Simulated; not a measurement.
# CoNH (doublet): PBE, BLYP, r2SCAN, B97M-V, PBE0, B3LYP over vertical spin and charge gaps, def2-QZVPP

How well do these functionals follow the top wave-function level for CoNH (doublet) over vertical spin and charge gaps?

Program: an electronic-structure code, Gaussian basis. Level of theory: def2-QZVPP, all electrons in the functionals. These are calculated values, not measurements.

The runs, in order: PBE, BLYP, r2SCAN, B97M-V, PBE0, B3LYP, at charge 0, doublet; charge 0, quartet; charge 1, singlet; charge 1, triplet.

2 further runs of the same task are left out: 2 set aside as unsound or not needed. Runs told in other sessions of the task aren't counted.

## (1) The geometry

The geometry is a PBE0/def2-TZVP stationary point (not a proven minimum).

3 atoms, charge 0, spin multiplicity 2.

Atoms are counted from 1 here; the program's logs count them from 0.

Bond lengths: Co1–N2 1.788 Å, N2–H3 1.033 Å. Angles: Co1–N2–H3 106.7°.

No dispersion term is added; B97M-V holds VV10 nonlocal correlation. B3LYP takes the VWN-RPA correlation.

The geometry shown and the zero of energy belong to the point charge 0, doublet. The yardstick, UCCSD(T), and other wave-function levels (R restricted, U unrestricted, valence and pair active spaces) come from earlier runs.

## (2) PBE, charge 0, doublet

Contents of in.yaml:

```yaml
crystal:
  periodic: [false, false, false]
  atoms:
    - {symbol: Co, position_ang: [0.000000, 0.017017, 0.366958]}
    - {symbol: N, position_ang: [0.000000, -0.131364, -1.414986]}
    - {symbol: H, position_ang: [0.000000, 0.830517, -1.792482]}
basis:
  gaussian: {orbitals: "def2-QZVPP.json"}
magnetization: {spin_polarized: true, initial_magnetization: 1}
hamiltonian: {xc: {name: PBE}}
output: {orbitals: {seedname: orbitals}}
```

Run with:

```bash
dft run in.yaml --threads 2 --pin off --events-out ev --progress --plain --max-ram 15360MiB --backend cuda --devices 0, --max-vram 18GiB
```

Standard output, shortened:

```text
Functional definition: PBE
  name "PBE"
  cite "Perdew, Burke & Ernzerhof, Phys. Rev. Lett. 77, 3865 (1996) doi:10.1103/PhysRevLett.77.3865"
  parent pbe
[...]
773 factors; their error is unknown
[...]
mean field -39124.70309073 eV, -1437.8063189082 hartree, gradient 8.1e-6 eV, S^2 1.544723; 25 other end points of the search recorded, 0 dependent functions left out
reference -39124.70313195 eV, -1437.8063204230 hartree; 18, 17 occupied and 169, 170 virtual orbitals, 773 factors
Total energy: -39124.70313195 eV, -1437.8063204230 hartree
```

Run time: 19 s. Hardware: 1 × H100 (card shared with other runs) with 2 threads of AMD EPYC 7R13, shared host; peak host memory 0.86 GiB.

From the report: ⟨S²⟩ of the determinant 1.545 (pure doublet: 0.75). The determinant of PBE (⟨S²⟩ 1.54) is far from a pure spin state, so its energy mixes those of several spin states; that is harmless only where they are near-degenerate.

## (3) PBE, charge 0, quartet

Edit in.yaml of step 2 so:

```diff
@@ -8,3 +8,3 @@
   gaussian: {orbitals: "def2-QZVPP.json"}
-magnetization: {spin_polarized: true, initial_magnetization: 1}
+magnetization: {spin_polarized: true, initial_magnetization: 3}
 hamiltonian: {xc: {name: PBE}}
```

The command is unchanged.

Standard output, shortened:

```text
Functional definition: PBE
  name "PBE"
  cite "Perdew, Burke & Ernzerhof, Phys. Rev. Lett. 77, 3865 (1996) doi:10.1103/PhysRevLett.77.3865"
  parent pbe
[...]
773 factors; their error is unknown
[...]
mean field -39124.99059592 eV, -1437.8168845290 hartree, gradient 4.7e-6 eV, S^2 3.765791; 7 other end points of the search recorded, 0 dependent functions left out
reference -39124.99063832 eV, -1437.8168860871 hartree; 19, 16 occupied and 168, 171 virtual orbitals, 773 factors
Total energy: -39124.99063832 eV, -1437.8168860871 hartree
```

Wall time 6 s (1 × H100 (card shared with other runs) with 2 threads of AMD EPYC 7R13, shared host); peak host memory 0.84 GiB.

From the report: ⟨S²⟩ of the determinant 3.766 (pure quartet: 3.75).

From charge 0, doublet: -6.6 kcal/mol.

## (4) PBE, charge 1, singlet

Edit in.yaml of step 3 so:

```diff
@@ -8,3 +8,4 @@
   gaussian: {orbitals: "def2-QZVPP.json"}
-magnetization: {spin_polarized: true, initial_magnetization: 3}
+total_charge: 1
+magnetization: {spin_polarized: true, initial_magnetization: 0}
 hamiltonian: {xc: {name: PBE}}
```

Same command.

Standard output, shortened:

```text
Functional definition: PBE
  name "PBE"
  cite "Perdew, Burke & Ernzerhof, Phys. Rev. Lett. 77, 3865 (1996) doi:10.1103/PhysRevLett.77.3865"
  parent pbe
[...]
773 factors; their error is unknown
[...]
mean field -39116.18203332 eV, -1437.4931758241 hartree, gradient 9.7e-6 eV, S^2 1.472615; 20 other end points of the search recorded, 0 dependent functions left out
reference -39116.18207229 eV, -1437.4931772562 hartree; 17, 17 occupied and 170, 170 virtual orbitals, 773 factors
Total energy: -39116.18207229 eV, -1437.4931772562 hartree
```

It took 17 s on 1 × H100 (card shared with other runs) with 2 threads of AMD EPYC 7R13, shared host; peak host memory 0.86 GiB.

From the report: ⟨S²⟩ of the determinant 1.473 (pure singlet: 0.00). The determinant of PBE (⟨S²⟩ 1.47) is far from a pure spin state, so its energy mixes those of several spin states; that is harmless only where they are near-degenerate.

From charge 0, doublet: +196.5 kcal/mol.

## (5) PBE, charge 1, triplet

Edit in.yaml of step 4 so:

```diff
@@ -9,3 +9,3 @@
 total_charge: 1
-magnetization: {spin_polarized: true, initial_magnetization: 0}
+magnetization: {spin_polarized: true, initial_magnetization: 2}
 hamiltonian: {xc: {name: PBE}}
```

Same command.

Standard output, shortened:

```text
Functional definition: PBE
  name "PBE"
  cite "Perdew, Burke & Ernzerhof, Phys. Rev. Lett. 77, 3865 (1996) doi:10.1103/PhysRevLett.77.3865"
  parent pbe
[...]
773 factors; their error is unknown
[...]
mean field -39116.49142538 eV, -1437.5045457725 hartree, gradient 1.0e-5 eV, S^2 2.566272; 23 other end points of the search recorded, 0 dependent functions left out
reference -39116.49146543 eV, -1437.5045472444 hartree; 18, 16 occupied and 169, 171 virtual orbitals, 773 factors
Total energy: -39116.49146543 eV, -1437.5045472444 hartree
```

It took 15 s on 1 × H100 (card shared with other runs) with 2 threads of AMD EPYC 7R13, shared host; peak host memory 0.85 GiB.

From the report: ⟨S²⟩ of the determinant 2.566 (pure triplet: 2.00). The determinant of PBE (⟨S²⟩ 2.57) is far from a pure spin state, so its energy mixes those of several spin states; that is harmless only where they are near-degenerate.

From charge 0, doublet: +189.4 kcal/mol.

## (6) BLYP, charge 0, doublet

Edit in.yaml of step 5 so:

```diff
@@ -8,5 +8,3 @@
   gaussian: {orbitals: "def2-QZVPP.json"}
-total_charge: 1
-magnetization: {spin_polarized: true, initial_magnetization: 2}
-hamiltonian: {xc: {name: PBE}}
-output: {orbitals: {seedname: orbitals}}
+magnetization: {spin_polarized: true, initial_magnetization: 1}
+hamiltonian: {xc: {name: BLYP}}
```

The command is unchanged.

Standard output, shortened:

```text
Functional definition: BLYP
  name "BLYP"
  cite "Becke, Phys. Rev. A 38, 3098 (1988) doi:10.1103/PhysRevA.38.3098"
  cite "Lee, Yang & Parr, Phys. Rev. B 37, 785 (1988) doi:10.1103/PhysRevB.37.785"
[...]
773 factors; their error is unknown
[...]
mean field -39134.93466952 eV, -1438.1823224936 hartree, gradient 3.2e-6 eV, S^2 1.495024; 24 other end points of the search recorded, 0 dependent functions left out
reference -39134.93493509 eV, -1438.1823322528 hartree; 18, 17 occupied and 169, 170 virtual orbitals, 773 factors
Total energy: -39134.93493509 eV, -1438.1823322528 hartree
```

Run time: 16 s. Hardware: 1 × H100 (card shared with other runs) with 2 threads of AMD EPYC 7R13, shared host; peak host memory 0.87 GiB.

From the report: ⟨S²⟩ of the determinant 1.495 (pure doublet: 0.75). The determinant of BLYP (⟨S²⟩ 1.50) is far from a pure spin state, so its energy mixes those of several spin states; that is harmless only where they are near-degenerate.

## (7) BLYP, charge 0, quartet

Edit in.yaml of step 6 so:

```diff
@@ -8,3 +8,3 @@
   gaussian: {orbitals: "def2-QZVPP.json"}
-magnetization: {spin_polarized: true, initial_magnetization: 1}
+magnetization: {spin_polarized: true, initial_magnetization: 3}
 hamiltonian: {xc: {name: BLYP}}
```

Launched as before.

Standard output, shortened:

```text
Functional definition: BLYP
  name "BLYP"
  cite "Becke, Phys. Rev. A 38, 3098 (1988) doi:10.1103/PhysRevA.38.3098"
  cite "Lee, Yang & Parr, Phys. Rev. B 37, 785 (1988) doi:10.1103/PhysRevB.37.785"
[...]
773 factors; their error is unknown
[...]
mean field -39135.17914255 eV, -1438.1913067114 hartree, gradient 5.2e-6 eV, S^2 3.767214; 9 other end points of the search recorded, 0 dependent functions left out
reference -39135.17940982 eV, -1438.1913165334 hartree; 19, 16 occupied and 168, 171 virtual orbitals, 773 factors
Total energy: -39135.17940982 eV, -1438.1913165334 hartree
```

Wall time 6.5 s (1 × H100 (card shared with other runs) with 2 threads of AMD EPYC 7R13, shared host); peak host memory 0.84 GiB.

From the report: ⟨S²⟩ of the determinant 3.767 (pure quartet: 3.75).

From charge 0, doublet: -5.6 kcal/mol.

## (8) BLYP, charge 1, singlet

Edit in.yaml of step 7 so:

```diff
@@ -8,3 +8,4 @@
   gaussian: {orbitals: "def2-QZVPP.json"}
-magnetization: {spin_polarized: true, initial_magnetization: 3}
+total_charge: 1
+magnetization: {spin_polarized: true, initial_magnetization: 0}
 hamiltonian: {xc: {name: BLYP}}
```

The command is unchanged.

Standard output, shortened:

```text
Functional definition: BLYP
  name "BLYP"
  cite "Becke, Phys. Rev. A 38, 3098 (1988) doi:10.1103/PhysRevA.38.3098"
  cite "Lee, Yang & Parr, Phys. Rev. B 37, 785 (1988) doi:10.1103/PhysRevB.37.785"
[...]
773 factors; their error is unknown
[...]
mean field -39126.42931752 eV, -1437.8697565726 hartree, gradient 9.3e-7 eV, S^2 1.416612; 18 other end points of the search recorded, 0 dependent functions left out
reference -39126.42958449 eV, -1437.8697663837 hartree; 17, 17 occupied and 170, 170 virtual orbitals, 773 factors
Total energy: -39126.42958449 eV, -1437.8697663837 hartree
```

Run time: 25 s. Hardware: 1 × H100 (card shared with other runs) with 2 threads of AMD EPYC 7R13, shared host; peak host memory 0.86 GiB.

From the report: ⟨S²⟩ of the determinant 1.417 (pure singlet: 0.00). The determinant of BLYP (⟨S²⟩ 1.42) is far from a pure spin state, so its energy mixes those of several spin states; that is harmless only where they are near-degenerate.

From charge 0, doublet: +196.1 kcal/mol.

## (9) BLYP, charge 1, triplet

Edit in.yaml of step 8 so:

```diff
@@ -9,3 +9,3 @@
 total_charge: 1
-magnetization: {spin_polarized: true, initial_magnetization: 0}
+magnetization: {spin_polarized: true, initial_magnetization: 2}
 hamiltonian: {xc: {name: BLYP}}
```

Same command.

Standard output, shortened:

```text
Functional definition: BLYP
  name "BLYP"
  cite "Becke, Phys. Rev. A 38, 3098 (1988) doi:10.1103/PhysRevA.38.3098"
  cite "Lee, Yang & Parr, Phys. Rev. B 37, 785 (1988) doi:10.1103/PhysRevB.37.785"
[...]
773 factors; their error is unknown
[...]
mean field -39126.70706253 eV, -1437.8799635136 hartree, gradient 8.4e-6 eV, S^2 2.533277; 21 other end points of the search recorded, 0 dependent functions left out
reference -39126.70733385 eV, -1437.8799734843 hartree; 18, 16 occupied and 169, 171 virtual orbitals, 773 factors
Total energy: -39126.70733385 eV, -1437.8799734843 hartree
```

Wall time 16 s (1 × H100 (card shared with other runs) with 2 threads of AMD EPYC 7R13, shared host); peak host memory 0.85 GiB.

From the report: ⟨S²⟩ of the determinant 2.533 (pure triplet: 2.00). The determinant of BLYP (⟨S²⟩ 2.53) is far from a pure spin state, so its energy mixes those of several spin states; that is harmless only where they are near-degenerate.

From charge 0, doublet: +189.7 kcal/mol.

## (10) r2SCAN, charge 0, doublet

Edit in.yaml of step 9 so:

```diff
@@ -8,4 +8,3 @@
   gaussian: {orbitals: "def2-QZVPP.json"}
-total_charge: 1
-magnetization: {spin_polarized: true, initial_magnetization: 2}
-hamiltonian: {xc: {name: BLYP}}
+magnetization: {spin_polarized: true, initial_magnetization: 1}
+hamiltonian: {xc: {name: r2SCAN}}
```

Launched as before.

Standard output, shortened:

```text
Functional definition: r2SCAN
  name "r2SCAN"
  cite "Furness, Kaplan, Ning, Perdew & Sun, J. Phys. Chem. Lett. 11, 8208 (2020) doi:10.1021/acs.jpclett.0c02405"
  cite "Furness, Kaplan, Ning, Perdew & Sun, J. Phys. Chem. Lett. 11, 9248 (2020) doi:10.1021/acs.jpclett.0c03077"
  parent r2scan
[...]
773 factors; their error is unknown
[...]
mean field -39131.45301894 eV, -1438.0543741946 hartree, gradient 6.8e-6 eV, S^2 1.631672; 19 other end points of the search recorded, 0 dependent functions left out
reference -39131.45304026 eV, -1438.0543749781 hartree; 18, 17 occupied and 169, 170 virtual orbitals, 773 factors
Total energy: -39131.45304026 eV, -1438.0543749781 hartree
```

It took 33 s on 1 × H100 (card shared with other runs) with 2 threads of AMD EPYC 7R13, shared host; peak host memory 0.85 GiB.

From the report: ⟨S²⟩ of the determinant 1.632 (pure doublet: 0.75). The determinant of r2SCAN (⟨S²⟩ 1.63) is far from a pure spin state, so its energy mixes those of several spin states; that is harmless only where they are near-degenerate.

## (11) r2SCAN, charge 0, quartet

Edit in.yaml of step 10 so:

```diff
@@ -8,3 +8,3 @@
   gaussian: {orbitals: "def2-QZVPP.json"}
-magnetization: {spin_polarized: true, initial_magnetization: 1}
+magnetization: {spin_polarized: true, initial_magnetization: 3}
 hamiltonian: {xc: {name: r2SCAN}}
```

The command is unchanged.

Standard output, shortened:

```text
Functional definition: r2SCAN
  name "r2SCAN"
  cite "Furness, Kaplan, Ning, Perdew & Sun, J. Phys. Chem. Lett. 11, 8208 (2020) doi:10.1021/acs.jpclett.0c02405"
  cite "Furness, Kaplan, Ning, Perdew & Sun, J. Phys. Chem. Lett. 11, 9248 (2020) doi:10.1021/acs.jpclett.0c03077"
  parent r2scan
[...]
773 factors; their error is unknown
[...]
mean field -39131.63882816 eV, -1438.0612025575 hartree, gradient 9.5e-6 eV, S^2 3.773672; 8 other end points of the search recorded, 0 dependent functions left out
reference -39131.63884954 eV, -1438.0612033430 hartree; 19, 16 occupied and 168, 171 virtual orbitals, 773 factors
Total energy: -39131.63884954 eV, -1438.0612033430 hartree
```

Wall time 5.5 s (1 × H100 (card shared with other runs) with 2 threads of AMD EPYC 7R13, shared host); peak host memory 0.85 GiB.

From the report: ⟨S²⟩ of the determinant 3.774 (pure quartet: 3.75).

From charge 0, doublet: -4.3 kcal/mol.

## (12) r2SCAN, charge 1, singlet

Edit in.yaml of step 11 so:

```diff
@@ -8,3 +8,4 @@
   gaussian: {orbitals: "def2-QZVPP.json"}
-magnetization: {spin_polarized: true, initial_magnetization: 3}
+total_charge: 1
+magnetization: {spin_polarized: true, initial_magnetization: 0}
 hamiltonian: {xc: {name: r2SCAN}}
```

Launched as before.

Standard output, shortened:

```text
Functional definition: r2SCAN
  name "r2SCAN"
  cite "Furness, Kaplan, Ning, Perdew & Sun, J. Phys. Chem. Lett. 11, 8208 (2020) doi:10.1021/acs.jpclett.0c02405"
  cite "Furness, Kaplan, Ning, Perdew & Sun, J. Phys. Chem. Lett. 11, 9248 (2020) doi:10.1021/acs.jpclett.0c03077"
  parent r2scan
[...]
773 factors; their error is unknown
[...]
mean field -39123.08152460 eV, -1437.7467274520 hartree, gradient 2.1e-6 eV, S^2 1.934109; 14 other end points of the search recorded, 0 dependent functions left out
reference -39123.08153868 eV, -1437.7467279694 hartree; 17, 17 occupied and 170, 170 virtual orbitals, 773 factors
Total energy: -39123.08153868 eV, -1437.7467279694 hartree
```

Wall time 32 s (1 × H100 (card shared with other runs) with 2 threads of AMD EPYC 7R13, shared host); peak host memory 0.85 GiB.

From the report: ⟨S²⟩ of the determinant 1.934 (pure singlet: 0.00). The determinant of r2SCAN (⟨S²⟩ 1.93) is far from a pure spin state, so its energy mixes those of several spin states; that is harmless only where they are near-degenerate.

From charge 0, doublet: +193.1 kcal/mol.

## (13) r2SCAN, charge 1, triplet

Edit in.yaml of step 12 so:

```diff
@@ -9,3 +9,3 @@
 total_charge: 1
-magnetization: {spin_polarized: true, initial_magnetization: 0}
+magnetization: {spin_polarized: true, initial_magnetization: 2}
 hamiltonian: {xc: {name: r2SCAN}}
```

Launched as before.

Standard output, shortened:

```text
Functional definition: r2SCAN
  name "r2SCAN"
  cite "Furness, Kaplan, Ning, Perdew & Sun, J. Phys. Chem. Lett. 11, 8208 (2020) doi:10.1021/acs.jpclett.0c02405"
  cite "Furness, Kaplan, Ning, Perdew & Sun, J. Phys. Chem. Lett. 11, 9248 (2020) doi:10.1021/acs.jpclett.0c03077"
  parent r2scan
[...]
773 factors; their error is unknown
[...]
mean field -39123.37594302 eV, -1437.7575471295 hartree, gradient 1.8e-6 eV, S^2 2.788475; 18 other end points of the search recorded, 0 dependent functions left out
reference -39123.37595748 eV, -1437.7575476607 hartree; 18, 16 occupied and 169, 171 virtual orbitals, 773 factors
Total energy: -39123.37595748 eV, -1437.7575476607 hartree
```

It took 19 s on 1 × H100 (card shared with other runs) with 2 threads of AMD EPYC 7R13, shared host; peak host memory 0.85 GiB.

From the report: ⟨S²⟩ of the determinant 2.788 (pure triplet: 2.00). The determinant of r2SCAN (⟨S²⟩ 2.79) is far from a pure spin state, so its energy mixes those of several spin states; that is harmless only where they are near-degenerate.

From charge 0, doublet: +186.3 kcal/mol.

## (14) B97M-V, charge 0, doublet

Edit in.yaml of step 13 so:

```diff
@@ -8,4 +8,3 @@
   gaussian: {orbitals: "def2-QZVPP.json"}
-total_charge: 1
-magnetization: {spin_polarized: true, initial_magnetization: 2}
-hamiltonian: {xc: {name: r2SCAN}}
+magnetization: {spin_polarized: true, initial_magnetization: 1}
+hamiltonian: {xc: {name: B97M-V}}
```

Same command.

Standard output, shortened:

```text
Functional definition: B97M-V
  name "B97M-V"
  cite "Mardirossian & Head-Gordon, J. Chem. Phys. 142, 074111 (2015) doi:10.1063/1.4907719"
  cite "Becke, J. Chem. Phys. 107, 8554 (1997) doi:10.1063/1.475007"
  cite "Vydrov & Van Voorhis, J. Chem. Phys. 133, 244103 (2010) doi:10.1063/1.3521275"
  # Of w^i u^j: cxij and so on, Table III.
[...]
  gx(w, u) = cx00 + cx01*u + cx02*u^2 + (cx10 + cx11*u)*w
  gss(w, u) = css00 + css02*u^2 + css10*w + (css32*w^3 + css42*w^4)*u^2
  gos(w, u) = cos00 + cos01*u + cos03*u^3 + cos10*w + cos32*w^3*u^2
[...]
      + integral(e_c_pw_mod_opposite_spin*gos(b97_w_opposite, b97_u_opposite)) + vv10(b, c)
773 factors; their error is unknown
[...]
mean field -39124.09444827 eV, -1437.7839517101 hartree, gradient 5.2e-6 eV, S^2 1.607828; 23 other end points of the search recorded, 0 dependent functions left out
reference -39124.09450802 eV, -1437.7839539059 hartree; 18, 17 occupied and 169, 170 virtual orbitals, 773 factors
Total energy: -39124.09450802 eV, -1437.7839539059 hartree
```

It took 98 s on 1 × H100 (card shared with other runs) with 2 threads of AMD EPYC 7R13, shared host; peak host memory 0.91 GiB.

From the report: ⟨S²⟩ of the determinant 1.608 (pure doublet: 0.75). The determinant of B97M-V (⟨S²⟩ 1.61) is far from a pure spin state, so its energy mixes those of several spin states; that is harmless only where they are near-degenerate.

## (15) B97M-V, charge 0, quartet

Edit in.yaml of step 14 so:

```diff
@@ -8,3 +8,3 @@
   gaussian: {orbitals: "def2-QZVPP.json"}
-magnetization: {spin_polarized: true, initial_magnetization: 1}
+magnetization: {spin_polarized: true, initial_magnetization: 3}
 hamiltonian: {xc: {name: B97M-V}}
```

Same command.

Standard output, shortened:

```text
Functional definition: B97M-V
  name "B97M-V"
  cite "Mardirossian & Head-Gordon, J. Chem. Phys. 142, 074111 (2015) doi:10.1063/1.4907719"
  cite "Becke, J. Chem. Phys. 107, 8554 (1997) doi:10.1063/1.475007"
  cite "Vydrov & Van Voorhis, J. Chem. Phys. 133, 244103 (2010) doi:10.1063/1.3521275"
  # Of w^i u^j: cxij and so on, Table III.
[...]
  gx(w, u) = cx00 + cx01*u + cx02*u^2 + (cx10 + cx11*u)*w
  gss(w, u) = css00 + css02*u^2 + css10*w + (css32*w^3 + css42*w^4)*u^2
  gos(w, u) = cos00 + cos01*u + cos03*u^3 + cos10*w + cos32*w^3*u^2
[...]
      + integral(e_c_pw_mod_opposite_spin*gos(b97_w_opposite, b97_u_opposite)) + vv10(b, c)
773 factors; their error is unknown
[...]
mean field -39124.27189070 eV, -1437.7904725991 hartree, gradient 4.4e-6 eV, S^2 3.773678; 8 other end points of the search recorded, 0 dependent functions left out
reference -39124.27195066 eV, -1437.7904748027 hartree; 19, 16 occupied and 168, 171 virtual orbitals, 773 factors
Total energy: -39124.27195066 eV, -1437.7904748027 hartree
```

Run time: 7.5 s. Hardware: 1 × H100 (card shared with other runs) with 2 threads of AMD EPYC 7R13, shared host; peak host memory 0.91 GiB.

From the report: ⟨S²⟩ of the determinant 3.774 (pure quartet: 3.75).

From charge 0, doublet: -4.1 kcal/mol.

## (16) B97M-V, charge 1, singlet

Edit in.yaml of step 15 so:

```diff
@@ -8,3 +8,4 @@
   gaussian: {orbitals: "def2-QZVPP.json"}
-magnetization: {spin_polarized: true, initial_magnetization: 3}
+total_charge: 1
+magnetization: {spin_polarized: true, initial_magnetization: 0}
 hamiltonian: {xc: {name: B97M-V}}
```

The command is unchanged.

Standard output, shortened:

```text
Functional definition: B97M-V
  name "B97M-V"
  cite "Mardirossian & Head-Gordon, J. Chem. Phys. 142, 074111 (2015) doi:10.1063/1.4907719"
  cite "Becke, J. Chem. Phys. 107, 8554 (1997) doi:10.1063/1.475007"
  cite "Vydrov & Van Voorhis, J. Chem. Phys. 133, 244103 (2010) doi:10.1063/1.3521275"
  # Of w^i u^j: cxij and so on, Table III.
[...]
  gx(w, u) = cx00 + cx01*u + cx02*u^2 + (cx10 + cx11*u)*w
  gss(w, u) = css00 + css02*u^2 + css10*w + (css32*w^3 + css42*w^4)*u^2
  gos(w, u) = cos00 + cos01*u + cos03*u^3 + cos10*w + cos32*w^3*u^2
[...]
      + integral(e_c_pw_mod_opposite_spin*gos(b97_w_opposite, b97_u_opposite)) + vv10(b, c)
773 factors; their error is unknown
[...]
mean field -39115.61778881 eV, -1437.4724402207 hartree, gradient 9.5e-6 eV, S^2 1.743075; 11 other end points of the search recorded, 0 dependent functions left out
reference -39115.61784459 eV, -1437.4724422707 hartree; 17, 17 occupied and 170, 170 virtual orbitals, 773 factors
Total energy: -39115.61784459 eV, -1437.4724422707 hartree
```

It took 17 s on 1 × H100 (card shared with other runs) with 2 threads of AMD EPYC 7R13, shared host; peak host memory 0.9 GiB.

From the report: ⟨S²⟩ of the determinant 1.743 (pure singlet: 0.00). The determinant of B97M-V (⟨S²⟩ 1.74) is far from a pure spin state, so its energy mixes those of several spin states; that is harmless only where they are near-degenerate.

From charge 0, doublet: +195.5 kcal/mol.

[end of part 1 of 2]
